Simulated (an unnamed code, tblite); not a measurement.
# [Mn(H2O)(CN)5]- (C5H2MnN5O−): spin-state energies by level

Aim: set other spin states of [Mn(H2O)(CN)5]- (C5H2MnN5O−) against its quartet, on many levels of theory.

Computed with the unnamed code, Gaussian basis. Level: as each input shows.

Levels to be run: doublet, relaxed (GFN1-xTB, GFN2-xTB, PBE0-D4/def2-TZVP, PBE-D4/def2-TZVP, r2SCAN-D4/def2-TZVP, B3LYP-D4/def2-TZVP, ωB97M-V/def2-TZVP, ωB97X-V/def2-TZVP, PBE+5HF/def2-SVP, PBE+10HF/def2-SVP, PBE+15HF/def2-SVP, PBE+35HF/def2-SVP, PBE+50HF/def2-SVP, HF/STO-3G, CCSD(T)/def2-SVP, MP2/def2-TZVP, RPA/def2-TZVP); the quartet's energies come from earlier runs.

## (1) The geometry

The geometry is that of the quartet, from an earlier relaxation (PBE-D4/def2-SVP).

14 atoms, charge -1, spin multiplicity 4.

Atoms are counted from 1 here; the program's logs count them from 0.

Bond lengths: Mn1–O2 2.153 Å, Mn1–C5 1.901 Å, Mn1–C7 1.968 Å, Mn1–C9 1.997 Å, Mn1–C11 1.968 Å, Mn1–C13 1.996 Å, O2–H3 0.984 Å, O2–H4 0.984 Å, C5–N6 1.182 Å, C7–N8 1.181 Å, C9–N10 1.181 Å, C11–N12 1.181 Å, C13–N14 1.181 Å. Angles: O2–Mn1–C5 175.2°, O2–Mn1–C7 90.4°, O2–Mn1–C9 83.4°, O2–Mn1–C11 90.5°, O2–Mn1–C13 83.4°, C5–Mn1–C7 93.0°, C5–Mn1–C9 93.2°, C5–Mn1–C11 92.9°, C5–Mn1–C13 93.2°, C7–Mn1–C9 173.7°, C7–Mn1–C11 91.1°, C7–Mn1–C13 89.6°, C9–Mn1–C11 89.6°, C9–Mn1–C13 89.0°, C11–Mn1–C13 173.8°, Mn1–O2–H3 98.4°, Mn1–O2–H4 98.3°, H3–O2–H4 104.0° and more.

Formally the metal is d3. No spin-orbit coupling is included. The ion is computed in the gas phase, without counter-ions or solvent.

## (2) Relaxing the doublet

Contents of in.yaml:

```yaml
crystal:
  periodic: [false, false, false]
  atoms:
    - {symbol: Mn, position_ang: [0.100914, 0.089679, -0.234476]}
    - {symbol: O, position_ang: [-0.022770, 0.019455, 1.913750]}
    - {symbol: H, position_ang: [0.070943, -0.952687, 2.030901]}
    - {symbol: H, position_ang: [-0.989086, 0.177688, 2.006370]}
    - {symbol: C, position_ang: [0.093325, 0.041121, -2.135277]}
    - {symbol: N, position_ang: [0.081165, 0.004456, -3.316537]}
    - {symbol: C, position_ang: [2.065014, 0.012947, -0.137574]}
    - {symbol: N, position_ang: [3.238988, -0.044656, -0.021353]}
    - {symbol: C, position_ang: [-1.891623, 0.136480, -0.117099]}
    - {symbol: N, position_ang: [-3.042138, 0.165184, 0.147839]}
    - {symbol: C, position_ang: [0.136887, 2.056821, -0.184528]}
    - {symbol: N, position_ang: [0.145530, 3.234781, -0.098480]}
    - {symbol: C, position_ang: [0.028441, -1.898829, -0.072505]}
    - {symbol: N, position_ang: [-0.015600, -3.042451, 0.218959]}
basis:
  gaussian: {orbitals: def2-SVP}
total_charge: -1
magnetization: {spin_polarized: true, initial_magnetization: 1}
hamiltonian: {xc: pbe, dispersion: d4}
scf: {lower_state_search: "off"}
output: {orbitals: {seedname: orbitals}}
relax: {f_tol: 0.03, max_steps: 70}
```

The run is started by

```sh
$ dft run in.yaml --threads 2 --pin off --events-out ev --progress --plain --max-ram 32768MiB --backend cuda --devices 0, --max-vram 18GiB
```

Standard output:

```text
Functional definition: PBE
  name "PBE"
  cite "Perdew, Burke & Ernzerhof, Phys. Rev. Lett. 77, 3865 (1996) doi:10.1103/PhysRevLett.77.3865"
  parent pbe
  parameter kappa = 0.804
  parameter beta = 0.06672455060314922
  exchange = pbe_x(kappa = kappa, mu = beta*pi^2/3)
  correlation = pbe_c(beta = beta)
these checks for a lower state are left out or cut short: stability, starts, cluster_reference, orbital_swaps, neighbouring_geometries, increment
2336 factors; their error is unknown
mean field evaluation 1: about -45948.9133 eV, gradient 1.1e2 eV
mean field evaluation 2: about -44984.4550 eV, gradient 4.3e2 eV
mean field evaluation 4: about -45944.2844 eV, gradient 9.9e1 eV
mean field evaluation 8: about -45995.2006 eV, gradient 2.0e0 eV
mean field evaluation 16: about -45996.1274 eV, gradient 1.4e-1 eV
mean field -45996.12761671 eV, -1690.3265126190 hartree, gradient 1.5e-6 eV, S^2 1.760671; 0 other end points of the search recorded, 0 dependent functions left out
the calculation of the forces begins
reference -45996.12769571 eV, -1690.3265155223 hartree; 51, 50 occupied and 144, 145 virtual orbitals, 2336 factors
relax step   1: F+E_penalty+E_count = -45996.68749489 eV  Δ(F+E_penalty+E_count) = +0.000e0 eV  max|allowed force component| = 4.756e-1 eV/Å  Δτ_max = 0.0000 Å  (106 SCF iters, accepted)
these checks for a lower state are left out or cut short: stability, starts, cluster_reference, orbital_swaps, neighbouring_geometries, increment
2336 factors; their error is unknown
mean field evaluation 32: about -45996.1352 eV, gradient 1.9e-6 eV
mean field -45996.13517524 eV, -1690.3267903900 hartree, gradient 1.9e-6 eV, S^2 1.760790; 0 other end points of the search recorded, 0 dependent functions left out
the calculation of the forces begins
reference -45996.13525437 eV, -1690.3267932977 hartree; 51, 50 occupied and 144, 145 virtual orbitals, 2336 factors
relax step   2: F+E_penalty+E_count = -45996.69776756 eV  Δ(F+E_penalty+E_count) = -1.027e-2 eV  max|allowed force component| = 2.158e-1 eV/Å  Δτ_max = 0.0134 Å  (46 SCF iters, accepted)
these checks for a lower state are left out or cut short: stability, starts, cluster_reference, orbital_swaps, neighbouring_geometries, increment
2336 factors; their error is unknown
mean field -45996.13572323 eV, -1690.3268105281 hartree, gradient 7.0e-6 eV, S^2 1.760926; 0 other end points of the search recorded, 0 dependent functions left out
the calculation of the forces begins
reference -45996.13580253 eV, -1690.3268134423 hartree; 51, 50 occupied and 144, 145 virtual orbitals, 2336 factors
relax step   3: F+E_penalty+E_count = -45996.70070859 eV  Δ(F+E_penalty+E_count) = -2.941e-3 eV  max|allowed force component| = 6.012e-2 eV/Å  Δτ_max = 0.0119 Å  (34 SCF iters, accepted)
these checks for a lower state are left out or cut short: stability, starts, cluster_reference, orbital_swaps, neighbouring_geometries, increment
2336 factors; their error is unknown
mean field -45996.13607119 eV, -1690.3268233156 hartree, gradient 6.5e-6 eV, S^2 1.760981; 0 other end points of the search recorded, 0 dependent functions left out
the calculation of the forces begins
reference -45996.13615048 eV, -1690.3268262292 hartree; 51, 50 occupied and 144, 145 virtual orbitals, 2336 factors
relax step   4: F+E_penalty+E_count = -45996.70090153 eV  Δ(F+E_penalty+E_count) = -1.929e-4 eV  max|allowed force component| = 2.470e-2 eV/Å  Δτ_max = 0.0033 Å  (43 SCF iters, accepted)
Total energy: -45996.70098082 eV, -1690.3475833613 hartree
Atom 0 at     0.102964     0.091486    -0.251078 Å, force     0.001899     0.001777    -0.024702 eV/Å
Atom 1 at    -0.011003     0.032476     1.905978 Å, force     0.002672     0.001250     0.017074 eV/Å
Atom 2 at     0.085832    -0.938214     2.027893 Å, force    -0.001617     0.001192    -0.001847 eV/Å
Atom 3 at    -0.976960     0.187415     2.002936 Å, force     0.001253    -0.001585    -0.002688 eV/Å
Atom 4 at     0.092214     0.039254    -2.131195 Å, force     0.000929     0.001240    -0.009472 eV/Å
Atom 5 at     0.078973     0.000402    -3.315183 Å, force     0.000798     0.000707     0.005819 eV/Å
Atom 6 at     2.046792     0.005025    -0.130710 Å, force     0.013070    -0.005945     0.007010 eV/Å
Atom 7 at     3.222555    -0.055821    -0.007729 Å, force    -0.008191     0.001836    -0.003907 eV/Å
Atom 8 at    -1.872052     0.127981    -0.120992 Å, force    -0.011171    -0.001563     0.011719 eV/Å
Atom 9 at    -3.024826     0.154650     0.141638 Å, force     0.006276    -0.000310    -0.006947 eV/Å
Atom 10 at     0.127733     2.039349    -0.176067 Å, force    -0.005139     0.013974     0.004961 eV/Å
Atom 11 at     0.133142     3.219291    -0.081435 Å, force     0.001394    -0.008623    -0.003049 eV/Å
Atom 12 at     0.020721    -1.878744    -0.076505 Å, force    -0.002453    -0.009805     0.013473 eV/Å
Atom 13 at    -0.026094    -3.024560     0.212440 Å, force     0.000281     0.005856    -0.007445 eV/Å
Dipole moment:    -0.199606    -0.168435     0.897744 e Å
Checks for a lower state left out: stability, starts, cluster_reference, orbital_swaps, neighbouring_geometries, increment
```

Wall time 32 s (1 × H100 (card shared with other runs) with 2 threads of AMD EPYC 7R13, shared host); peak host memory 0.84 GiB.

Along the way:

```tsv
step	energy from step 1 (eV)	largest force component (eV/Å)
1	0.0000	0.4756
2	-0.0103	0.2158
3	-0.0132	0.0601
4	-0.0134	0.0247
```

Distances of close pairs at the start and the end, largest changes first:

```tsv
bond	before (Å)	after (Å)	change (Å)
Mn1–C5	1.901	1.881	-0.021
Mn1–C11	1.968	1.949	-0.019
Mn1–C7	1.968	1.949	-0.019
Mn1–C9	1.997	1.980	-0.017
Mn1–C13	1.996	1.980	-0.017
Mn1–O2	2.153	2.161	+0.008
C5–N6	1.182	1.185	+0.003
C7–N8	1.181	1.184	+0.003
```

## (3) Doublet, first pass, PBE-D4/def2-SVP

start.molden holds the orbitals of an earlier run on this state, given as this run's starting guess.

Contents of in.yaml:

```yaml
crystal:
  periodic: [false, false, false]
  atoms:
    - {symbol: Mn, position_ang: [0.102964, 0.091486, -0.251078]}
    - {symbol: O, position_ang: [-0.011003, 0.032476, 1.905978]}
    - {symbol: H, position_ang: [0.085832, -0.938214, 2.027893]}
    - {symbol: H, position_ang: [-0.976960, 0.187415, 2.002936]}
    - {symbol: C, position_ang: [0.092214, 0.039254, -2.131195]}
    - {symbol: N, position_ang: [0.078973, 0.000402, -3.315183]}
    - {symbol: C, position_ang: [2.046792, 0.005025, -0.130710]}
    - {symbol: N, position_ang: [3.222555, -0.055821, -0.007729]}
    - {symbol: C, position_ang: [-1.872052, 0.127981, -0.120992]}
    - {symbol: N, position_ang: [-3.024826, 0.154650, 0.141638]}
    - {symbol: C, position_ang: [0.127733, 2.039349, -0.176067]}
    - {symbol: N, position_ang: [0.133142, 3.219291, -0.081435]}
    - {symbol: C, position_ang: [0.020721, -1.878744, -0.076505]}
    - {symbol: N, position_ang: [-0.026094, -3.024560, 0.212440]}
basis:
  gaussian: {orbitals: def2-SVP, initial_orbitals: start.molden}
total_charge: -1
magnetization: {spin_polarized: true, initial_magnetization: 1}
hamiltonian: {xc: pbe, dispersion: d4}
output: {orbitals: {seedname: orbitals}}
```

The run is started by

```sh
$ dft run in.yaml --threads 2 --pin off --events-out ev --progress --plain --max-ram 32768MiB --backend cpu
```

Standard output, shortened:

```text
Functional definition: PBE
  name "PBE"
  cite "Perdew, Burke & Ernzerhof, Phys. Rev. Lett. 77, 3865 (1996) doi:10.1103/PhysRevLett.77.3865"
  parent pbe
[...]
2336 factors; their error is unknown
[...]
mean field -45996.13606705 eV, -1690.3268231633 hartree, gradient 4.7e-6 eV, S^2 1.760981; 6 other end points of the search recorded, 0 dependent functions left out
reference -45996.13614631 eV, -1690.3268260759 hartree; 51, 50 occupied and 144, 145 virtual orbitals, 2336 factors
Total energy: -45996.70097664 eV, -1690.3475832079 hartree
```

Wall time 84 s (2 threads of AMD EPYC 7R13, shared host); peak memory 0.87 GiB.

HOMO -3.42 eV, LUMO -2.76 eV (over both spins); ⟨S²⟩ 1.761 (pure: 0.75); the next solution that the search met lies 0.005 eV higher. Doubts: spin contamination.

## (4) Doublet, GFN1-xTB

Tight binding, by tblite at 300 K electronic temperature and without a spin-polarisation term:

```python
tblite.interface.Calculator('GFN1-xTB', numbers, positions, charge=-1, uhf=1).singlepoint()
```

Energy -941.2707 eV.

## (5) Doublet, GFN2-xTB

Tight binding, by tblite at 300 K electronic temperature and without a spin-polarisation term:

```python
tblite.interface.Calculator('GFN2-xTB', numbers, positions, charge=-1, uhf=1).singlepoint()
```

Energy -905.4296 eV.

## (6) Doublet, PBE0-D4/def2-TZVP

in.yaml: that of step 3 with these lines changed.

```diff
@@ -18,6 +18,7 @@
 basis:
-  gaussian: {orbitals: def2-SVP, initial_orbitals: start.molden}
+  gaussian: {orbitals: def2-TZVP, initial_orbitals: start.molden}
 total_charge: -1
 magnetization: {spin_polarized: true, initial_magnetization: 1}
-hamiltonian: {xc: pbe, dispersion: d4}
+hamiltonian: {xc: pbe0, dispersion: d4}
+scf: {omitted_lower_state_checks: [starts]}
 output: {orbitals: {seedname: orbitals}}
```

The run is started by

```sh
$ dft run in.yaml --threads 2 --pin off --events-out ev --progress --plain --max-ram 32768MiB --backend cuda --devices 0, --max-vram 18GiB
```

Standard output, shortened:

```text
Functional definition: PBE0
  name "PBE0"
  cite "Adamo & Barone, J. Chem. Phys. 110, 6158 (1999) doi:10.1063/1.478522"
  cite "Perdew, Burke & Ernzerhof, Phys. Rev. Lett. 77, 3865 (1996) doi:10.1103/PhysRevLett.77.3865"
  parent pbe
[...]
2424 factors; their error is unknown
[...]
mean field -46015.94338768 eV, -1691.0547287705 hartree, gradient 6.7e-6 eV, S^2 1.780500; 0 other end points of the search recorded, 0 dependent functions left out
reference -46015.94342000 eV, -1691.0547299585 hartree; 51, 50 occupied and 347, 348 virtual orbitals, 2424 factors
Total energy: -46016.43644378 eV, -1691.0728482480 hartree
Checks for a lower state left out: starts
```

It took 21 s on 1 × H100 (card shared with other runs) with 2 threads of AMD EPYC 7R13, shared host; peak host memory 1.1 GiB.

Report: HOMO -5.75 eV, LUMO -2.15 eV (over both spins); ⟨S²⟩ 1.780 (pure: 0.75). Doubts: spin contamination.

## (7) Doublet, PBE-D4/def2-TZVP

in.yaml: that of step 6 with these lines changed.

```diff
@@ -21,3 +21,3 @@
 magnetization: {spin_polarized: true, initial_magnetization: 1}
-hamiltonian: {xc: pbe0, dispersion: d4}
+hamiltonian: {xc: pbe, dispersion: d4}
 scf: {omitted_lower_state_checks: [starts]}
```

Launched as before.

Standard output:

```text
Functional definition: PBE
  name "PBE"
  cite "Perdew, Burke & Ernzerhof, Phys. Rev. Lett. 77, 3865 (1996) doi:10.1103/PhysRevLett.77.3865"
  parent pbe
  parameter kappa = 0.804
  parameter beta = 0.06672455060314922
  exchange = pbe_x(kappa = kappa, mu = beta*pi^2/3)
  correlation = pbe_c(beta = beta)
these checks for a lower state are left out or cut short: starts
2356 factors; their error is unknown
mean field evaluation 1: about -46017.1451 eV, gradient 1.1e1 eV
mean field evaluation 2: about -46017.6498 eV, gradient 9.6e-1 eV
mean field evaluation 4: about -46017.6365 eV, gradient 3.1e-1 eV
mean field evaluation 8: about -46017.6367 eV, gradient 3.4e-4 eV
mean field -46017.63673102 eV, -1691.1169579906 hartree, gradient 8.2e-6 eV, S^2 1.761243; 0 other end points of the search recorded, 0 dependent functions left out
reference -46017.63677488 eV, -1691.1169596024 hartree; 51, 50 occupied and 347, 348 virtual orbitals, 2356 factors
Total energy: -46018.20160522 eV, -1691.1377167344 hartree
Checks for a lower state left out: starts
```

Run time: 13 s. Hardware: 1 × H100 (card shared with other runs) with 2 threads of AMD EPYC 7R13, shared host; peak host memory 1 GiB.

HOMO -3.76 eV, LUMO -3.13 eV (over both spins); ⟨S²⟩ 1.761 (pure: 0.75). Doubts: spin contamination.

## (8) Doublet, r2SCAN-D4/def2-TZVP

in.yaml: that of step 7 with these lines changed.

```diff
@@ -21,3 +21,3 @@
 magnetization: {spin_polarized: true, initial_magnetization: 1}
-hamiltonian: {xc: pbe, dispersion: d4}
+hamiltonian: {xc: r2scan, dispersion: d4}
 scf: {omitted_lower_state_checks: [starts]}
```

The command is unchanged.

Standard output, shortened:

```text
Functional definition: r2SCAN
  name "r2SCAN"
  cite "Furness, Kaplan, Ning, Perdew & Sun, J. Phys. Chem. Lett. 11, 8208 (2020) doi:10.1021/acs.jpclett.0c02405"
  cite "Furness, Kaplan, Ning, Perdew & Sun, J. Phys. Chem. Lett. 11, 9248 (2020) doi:10.1021/acs.jpclett.0c03077"
  parent r2scan
[...]
2356 factors; their error is unknown
[...]
mean field -46031.88582434 eV, -1691.6406025115 hartree, gradient 4.4e-6 eV, S^2 1.776588; 0 other end points of the search recorded, 0 dependent functions left out
reference -46031.88583931 eV, -1691.6406030617 hartree; 51, 50 occupied and 347, 348 virtual orbitals, 2356 factors
Total energy: -46032.04400257 eV, -1691.6464154544 hartree
Checks for a lower state left out: starts
```

Wall time 18 s (1 × H100 (card shared with other runs) with 2 threads of AMD EPYC 7R13, shared host); peak host memory 1.2 GiB.

HOMO -4.33 eV, LUMO -3.08 eV (over both spins); ⟨S²⟩ 1.777 (pure: 0.75). Doubts: spin contamination.

## (9) Doublet, B3LYP-D4/def2-TZVP

in.yaml: that of step 8 with these lines changed.

```diff
@@ -21,3 +21,3 @@
 magnetization: {spin_polarized: true, initial_magnetization: 1}
-hamiltonian: {xc: r2scan, dispersion: d4}
+hamiltonian: {xc: {name: B3LYP}, dispersion: d4}
 scf: {omitted_lower_state_checks: [starts]}
```

Same command.

Standard output, shortened:

```text
Functional definition: B3LYP
  name "B3LYP"
  cite "Stephens, Devlin, Chabalowski & Frisch, J. Phys. Chem. 98, 11623 (1994) doi:10.1021/j100096a001"
  cite "Becke, Phys. Rev. A 38, 3098 (1988) doi:10.1103/PhysRevA.38.3098"
  cite "Lee, Yang & Parr, Phys. Rev. B 37, 785 (1988) doi:10.1103/PhysRevB.37.785"
  cite "Vosko, Wilk & Nusair, Can. J. Phys. 58, 1200 (1980) doi:10.1139/p80-159"
[...]
2401 factors; their error is unknown
[...]
mean field -46040.33312692 eV, -1691.9510351556 hartree, gradient 6.5e-6 eV, S^2 1.774464; 0 other end points of the search recorded, 0 dependent functions left out
reference -46040.33343511 eV, -1691.9510464813 hartree; 51, 50 occupied and 347, 348 virtual orbitals, 2401 factors
Total energy: -46041.23038476 eV, -1691.9840087732 hartree
Checks for a lower state left out: starts
```

Wall time 16 s (1 × H100 (card shared with other runs) with 2 threads of AMD EPYC 7R13, shared host); peak host memory 1.1 GiB.

From the report: HOMO -5.52 eV, LUMO -2.47 eV (over both spins); ⟨S²⟩ 1.774 (pure: 0.75). Doubts: spin contamination.

## (10) Doublet, ωB97M-V/def2-TZVP

in.yaml: that of step 9 with these lines changed.

```diff
@@ -21,3 +21,3 @@
 magnetization: {spin_polarized: true, initial_magnetization: 1}
-hamiltonian: {xc: {name: B3LYP}, dispersion: d4}
+hamiltonian: {xc: {name: wB97M-V}}
 scf: {omitted_lower_state_checks: [starts]}
```

Same command.

Standard output, shortened:

```text
Functional definition: wB97M-V
  name "wB97M-V"
  cite "Mardirossian & Head-Gordon, J. Chem. Phys. 144, 214110 (2016) doi:10.1063/1.4952647"
  cite "Becke, J. Chem. Phys. 107, 8554 (1997) doi:10.1063/1.475007"
  cite "Vydrov & Van Voorhis, J. Chem. Phys. 133, 244103 (2010) doi:10.1063/1.3521275"
  # Of w^i u^j: cxij and so on, Table III.
[...]
  gx(w, u) = 1 - cx + cx01*u + cx10*w
  gss(w, u) = css00 + css04*u^4 + css10*w + css20*w^2 + css43*w^4*u^3
  gos(w, u) = cos00 + cos10*w + (cos20 + cos21*u)*w^2 + (cos60 + cos61*u)*w^6
[...]
      + integral(e_c_pw_mod_opposite_spin*gos(b97_w_opposite, b97_u_opposite)) + vv10(b, c)
[...]
2386 factors; their error is unknown
485 factors; integrals over basis functions are off by at most 1.3e-5 eV
[...]
mean field -46033.57843805 eV, -1691.7028049181 hartree, gradient 6.8e-6 eV, S^2 1.773981; 0 other end points of the search recorded, 0 dependent functions left out
reference -46033.57849593 eV, -1691.7028070451 hartree; 51, 50 occupied and 347, 348 virtual orbitals, 2386 factors
Total energy: -46033.57849593 eV, -1691.7028070451 hartree
Checks for a lower state left out: starts
```

Run time: 38 s. Hardware: 1 × H100 (card shared with other runs) with 2 threads of AMD EPYC 7R13, shared host; peak host memory 1.4 GiB.

From the report: HOMO -8.03 eV, LUMO -0.30 eV (over both spins); ⟨S²⟩ 1.774 (pure: 0.75). Doubts: spin contamination.

## (11) Doublet, ωB97X-V/def2-TZVP

in.yaml: that of step 10 with these lines changed.

```diff
@@ -21,3 +21,3 @@
 magnetization: {spin_polarized: true, initial_magnetization: 1}
-hamiltonian: {xc: {name: wB97M-V}}
+hamiltonian: {xc: {name: wB97X-V}}
 scf: {omitted_lower_state_checks: [starts]}
```

Launched as before.

Standard output, shortened:

```text
Functional definition: wB97X-V
  name "wB97X-V"
  cite "Mardirossian & Head-Gordon, Phys. Chem. Chem. Phys. 16, 9904 (2014) doi:10.1039/C3CP54374A"
  cite "Becke, J. Chem. Phys. 107, 8554 (1997) doi:10.1063/1.475007"
  cite "Vydrov & Van Voorhis, J. Chem. Phys. 133, 244103 (2010) doi:10.1063/1.3521275"
[...]
      + integral(e_c_pw_opposite_spin*poly(b97_u_opposite, cos0, cos1)) + vv10(b, c)
[...]
2386 factors; their error is unknown
485 factors; integrals over basis functions are off by at most 1.3e-5 eV
[...]
mean field -46030.54886672 eV, -1691.5914702253 hartree, gradient 9.1e-6 eV, S^2 1.775650; 0 other end points of the search recorded, 0 dependent functions left out
reference -46030.54886437 eV, -1691.5914701389 hartree; 51, 50 occupied and 347, 348 virtual orbitals, 2386 factors
Total energy: -46030.54886437 eV, -1691.5914701389 hartree
Checks for a lower state left out: starts
```

Wall time 17 s (1 × H100 (card shared with other runs) with 2 threads of AMD EPYC 7R13, shared host); peak host memory 1.3 GiB.

HOMO -8.14 eV, LUMO -0.24 eV (over both spins); ⟨S²⟩ 1.776 (pure: 0.75). Doubts: spin contamination.

## (12) Doublet, PBE+5HF/def2-SVP

in.yaml: that of step 11 with these lines changed.

```diff
@@ -18,6 +18,6 @@
 basis:
-  gaussian: {orbitals: def2-TZVP, initial_orbitals: start.molden}
+  gaussian: {orbitals: def2-SVP, initial_orbitals: start.molden}
 total_charge: -1
 magnetization: {spin_polarized: true, initial_magnetization: 1}
-hamiltonian: {xc: {name: wB97X-V}}
+hamiltonian: {xc: {text: "exchange = 0.95*pbe_x + 0.05*exact_x\ncorrelation = pbe_c"}}
 scf: {omitted_lower_state_checks: [starts]}
```

The run is started by

```sh
$ dft run in.yaml --threads 2 --pin off --events-out ev --progress --plain --max-ram 32768MiB --backend cpu
```

Standard output:

```text
Functional definition: unnamed
  exchange = 0.95*pbe_x + 0.05*exact_x
  correlation = pbe_c
these checks for a lower state are left out or cut short: starts
2025 factors; integrals over basis functions are off by at most 1.5e-3 eV
mean field evaluation 1: about -45994.9665 eV, gradient 1.1e1 eV
mean field evaluation 2: about -45995.6478 eV, gradient 8.4e-1 eV
mean field evaluation 4: about -45995.7627 eV, gradient 2.0e-1 eV
mean field evaluation 8: about -45995.7630 eV, gradient 4.7e-4 eV
mean field -45995.76297021 eV, -1690.3131121074 hartree, gradient 4.8e-6 eV, S^2 1.764512; 0 other end points of the search recorded, 0 dependent functions left out
reference -45995.76304470 eV, -1690.3131148448 hartree; 51, 50 occupied and 144, 145 virtual orbitals, 2025 factors
Total energy: -45995.76304470 eV, -1690.3131148448 hartree
Checks for a lower state left out: starts
```

Wall time 30 s (2 threads of AMD EPYC 7R13, shared host); peak memory 1.1 GiB.

From the report: HOMO -3.93 eV, LUMO -2.62 eV (over both spins); ⟨S²⟩ 1.765 (pure: 0.75). Doubts: spin contamination.

(Continued in part 2 of 2.)
